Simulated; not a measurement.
**AlAsFH₃: single points off equilibrium**

Aim: energy, forces and dipole at a structure displaced at random from a GFN2-xTB minimum, from CCSD(T) and from density functionals.

The runs use an electronic-structure code, Gaussian basis; single points in def2-TZVPP.

Correlated methods freeze the cores. Filled d shells of the heavier atoms are correlated.

## 1. Starting geometry

SMILES `[F][AlH][AsH2]`, 6 atoms, charge 0, spin multiplicity 1.

Atoms are counted from 1 here; the program's logs count them from 0.

Bond lengths: F1–Al2 1.682 Å, Al2–As3 2.423 Å, Al2–H4 1.292 Å, As3–H5 1.432 Å, As3–H6 1.669 Å. Angles: F1–Al2–As3 116.7°, F1–Al2–H4 110.7°, As3–Al2–H4 132.2°, Al2–As3–H5 88.7°, Al2–As3–H6 90.3°, H5–As3–H6 85.4°.

Coordinates:

```tsv
atom	x (Å)	y (Å)	z (Å)
F1	-0.3614	-1.6771	1.2075
Al2	-0.4807	-0.8594	-0.2577
As3	-0.1757	1.5429	-0.1902
H4	-0.5862	-1.6928	-1.2390
H5	1.1509	1.3559	-0.6972
H6	0.5284	1.4201	1.3185
```

## 2. CCSD(T)/def2-TZVPP

Input file run/in.yaml:

```yaml
crystal:
  periodic: [false, false, false]
  atoms:
    - {symbol: F, position_ang: [-0.361400, -1.677100, 1.207500]}
    - {symbol: Al, position_ang: [-0.480700, -0.859400, -0.257700]}
    - {symbol: As, position_ang: [-0.175700, 1.542900, -0.190200]}
    - {symbol: H, position_ang: [-0.586200, -1.692800, -1.239000]}
    - {symbol: H, position_ang: [1.150900, 1.355900, -0.697200]}
    - {symbol: H, position_ang: [0.528400, 1.420100, 1.318500]}
basis:
  gaussian: {orbitals: def2-TZVPP}
correlation: {method: ccsd_t}
output: {forces: true}
```

The command line of these runs was not kept.

The log of the run (excerpt; [...] marks lines left out):

```text
Functional definition: HF
  name "HF"
  cite "Fock, Z. Phys. 61, 126 (1930) doi:10.1007/BF01340294"
  parent pbe
[...]
1009 factors; integrals over basis functions are off by at most 7.4e-4 eV
[...]
mean field -70134.51764640 eV, -2577.3959846219 hartree, gradient 1.7e-6 eV, S^2 0.000000; 0 other end points of the search recorded, 0 dependent functions left out
15 core orbitals not correlated: weight in the atoms' cores, before any rotation towards them, 1.000 or more for the frozen orbitals, at most 0.000 for the correlated occupied ones
reference -70134.51764640 eV, -2577.3959846219 hartree; 14, 14 occupied and 134, 134 virtual orbitals, 1009 factors
second order -16.50181423 eV of doubles, -0.00000000 eV of singles
cycle   1  -16.53191174 eV  change   -3.0e-2 eV  update   9.6e-2
[...]
cycle  11  -17.05788735 eV  change    7.2e-6 eV  update   5.4e-6
perturbative correction -0.55091881 eV, -0.0202458929 hartree
[...]
working
Total energy: -70152.12645257 eV, -2578.0430963128 hartree
Atom 0 at    -0.361400    -1.677100     1.207500 Å, force    -0.174910     0.402546    -0.427142 eV/Å
Atom 1 at    -0.480700    -0.859400    -0.257700 Å, force     1.050048     3.855313     6.261827 eV/Å
Atom 2 at    -0.175700     1.542900    -0.190200 Å, force    -0.774281     0.260811     2.464652 eV/Å
Atom 3 at    -0.586200    -1.692800    -1.239000 Å, force    -0.741558    -4.340959    -5.675307 eV/Å
Atom 4 at     1.150900     1.355900    -0.697200 Å, force     1.697852    -0.246992    -1.036037 eV/Å
Atom 5 at     0.528400     1.420100     1.318500 Å, force    -1.057150     0.069280    -1.587993 eV/Å
Dipole moment:    -0.053273     0.089198    -0.357059 e Å
```

Run time: 1.9 min. Hardware: 4 threads, shared host; peak memory 2.2 GiB.

## 3. PBE0-D4/def2-TZVPP

Changes to run/in.yaml since step 2:

```diff
@@ -11,3 +11,3 @@
   gaussian: {orbitals: def2-TZVPP}
-correlation: {method: ccsd_t}
-output: {forces: true}
+hamiltonian: {xc: pbe0, dispersion: d4}
+output: {forces: true, orbitals: {seedname: orbitals}}
```

The log of the run (excerpt; [...] marks lines left out):

```text
Functional definition: PBE0
  name "PBE0"
  cite "Adamo & Barone, J. Chem. Phys. 110, 6158 (1999) doi:10.1063/1.478522"
  cite "Perdew, Burke & Ernzerhof, Phys. Rev. Lett. 77, 3865 (1996) doi:10.1103/PhysRevLett.77.3865"
[... 1 set-up line as earlier in the session ...]
[...]
1056 factors; their error is unknown
[...]
mean field -70193.32487655 eV, -2579.5571104687 hartree, gradient 4.8e-5 eV, S^2 0.000000; 0 other end points of the search recorded, 0 dependent functions left out
[...]
reference -70193.32490652 eV, -2579.5571115701 hartree; 29, 29 occupied and 134, 134 virtual orbitals, 1056 factors
Total energy: -70193.41322902 eV, -2579.5603573622 hartree
Atom 0 at    -0.361400    -1.677100     1.207500 Å, force    -0.171864     0.415802    -0.467992 eV/Å
Atom 1 at    -0.480700    -0.859400    -0.257700 Å, force     1.046138     3.854260     6.249186 eV/Å
Atom 2 at    -0.175700     1.542900    -0.190200 Å, force    -0.897355     0.305412     2.505508 eV/Å
Atom 3 at    -0.586200    -1.692800    -1.239000 Å, force    -0.731698    -4.352075    -5.634949 eV/Å
Atom 4 at     1.150900     1.355900    -0.697200 Å, force     1.802736    -0.284449    -1.068940 eV/Å
Atom 5 at     0.528400     1.420100     1.318500 Å, force    -1.047957     0.061050    -1.582813 eV/Å
Dipole moment:    -0.047160     0.107720    -0.359231 e Å
```

It took 1.7 s on 4 threads, shared host; peak memory 0.36 GiB.

## 4. wB97M-V/def2-TZVPP

Changes to run/in.yaml since step 3:

```diff
@@ -11,3 +11,3 @@
   gaussian: {orbitals: def2-TZVPP}
-hamiltonian: {xc: pbe0, dispersion: d4}
-output: {forces: true, orbitals: {seedname: orbitals}}
+hamiltonian: {xc: {name: wB97M-V}}
+output: {forces: true}
```

The log in run was not kept; the run's report gives a total energy of -70201.813394 eV.

Wall time 5.5 s (4 threads, shared host); peak memory 0.46 GiB.

## 5. r2SCAN-D4/def2-TZVPP

Changes to run/in.yaml since step 4:

```diff
@@ -11,3 +11,3 @@
   gaussian: {orbitals: def2-TZVPP}
-hamiltonian: {xc: {name: wB97M-V}}
+hamiltonian: {xc: r2scan, dispersion: d4}
 output: {forces: true}
```

The log in run was not kept; the run's report gives a total energy of -70204.451928 eV.

It took 2.5 s on 4 threads, shared host; peak memory 0.2 GiB.

## 6. PBE-D4/def2-TZVPP

Changes to run/in.yaml since step 5:

```diff
@@ -11,3 +11,3 @@
   gaussian: {orbitals: def2-TZVPP}
-hamiltonian: {xc: r2scan, dispersion: d4}
+hamiltonian: {xc: pbe, dispersion: d4}
 output: {forces: true}
```

The log in run was not kept; the run's report gives a total energy of -70190.994511 eV.

Wall time 1.1 s (4 threads, shared host); peak memory 0.18 GiB.

## 7. HSE06-D4/def2-TZVPP

Changes to run/in.yaml since step 6:

```diff
@@ -11,3 +11,3 @@
   gaussian: {orbitals: def2-TZVPP}
-hamiltonian: {xc: pbe, dispersion: d4}
+hamiltonian: {xc: hse06, dispersion: d4}
 output: {forces: true}
```

The log in run was not kept; the run's report gives a total energy of -70193.170449 eV.

Wall time 2.1 s (4 threads, shared host); peak memory 0.37 GiB.

## 8. wB97X-V/def2-TZVPP

Changes to run/in.yaml since step 7:

```diff
@@ -11,3 +11,3 @@
   gaussian: {orbitals: def2-TZVPP}
-hamiltonian: {xc: hse06, dispersion: d4}
+hamiltonian: {xc: {name: wB97X-V}}
 output: {forces: true}
```

The log in run was not kept; the run's report gives a total energy of -70198.852793 eV.

Wall time 4.4 s (4 threads, shared host); peak memory 0.45 GiB.

## 9. Side by side

```tsv
method	RMS force component (eV/Å)	RMS error against CCSD(T) (eV/Å)	angle to CCSD(T) forces (°)	dipole (D)
CCSD(T)	2.599	reference	reference	1.79
PBE0-D4	2.602	0.045	1.0	1.82
wB97M-V	2.547	0.079	1.3	1.85
r2SCAN-D4	2.592	0.032	0.7	1.73
PBE-D4	2.568	0.216	4.8	1.74
HSE06-D4	2.603	0.046	1.0	1.81
wB97X-V	2.602	0.065	1.4	1.81
```

Energy less the free neutral atoms in their ground states at the same level (atoms from separate runs):

Differences are taken before rounding.

```tsv
method	rung	energy less atoms (kcal/mol)	from CCSD(T) (kcal/mol)
PBE-D4	GGA	-380.0	-9.6
r2SCAN-D4	meta-GGA	-381.9	-11.5
PBE0-D4	hybrid	-372.2	-1.8
HSE06-D4	screened hybrid	-371.9	-1.5
wB97X-V	range-separated hybrid	-385.2	-14.9
wB97M-V	range-separated hybrid	-380.9	-10.5
Hartree-Fock	wavefunction	-261.2	+109.2
MP2	wavefunction	-372.4	-2.0
CCSD	wavefunction	-364.5	+5.9
CCSD(T)	wavefunction	-370.4	0
```

What each level took, beside its miss in the forces (shared host):

```tsv
method	time	RMS force error (eV/Å)
CCSD(T)	1.9 min	0
PBE0-D4	1.7 s	0.045
wB97M-V	5.5 s	0.079
r2SCAN-D4	2.5 s	0.032
PBE-D4	1.1 s	0.216
HSE06-D4	2.1 s	0.046
wB97X-V	4.4 s	0.065
```

## 10. Outcome

| quantity | value |
| --- | --- |
| energy less free atoms, CCSD(T)/def2-TZVPP | -370.4 kcal/mol |
| RMS force component | 2.547 to 2.603 eV/Å over the methods |
| RMS force error | PBE0-D4 0.045, wB97M-V 0.079, r2SCAN-D4 0.032, PBE-D4 0.216, HSE06-D4 0.046, wB97X-V 0.065 eV/Å |
| HOMO and LUMO, PBE0-D4 | -7.50 and -1.37 eV |
| T1 diagnostic | 0.012 |

**Reading.** Against CCSD(T) the functionals' energies less atoms differ by -14.9 to -1.5 kcal/mol, PBE-D4 by -9.6 kcal/mol. CCSD(T) in triple zeta still lacks some correlation energy of the bonds, so part of these gaps is its own basis error and they don't rank the functionals. On forces the order runs from r2SCAN-D4 to PBE-D4. Frozen-core CCSD(T) forces in triple zeta carry basis errors of their own, and this is one geometry, so small gaps rank nothing.
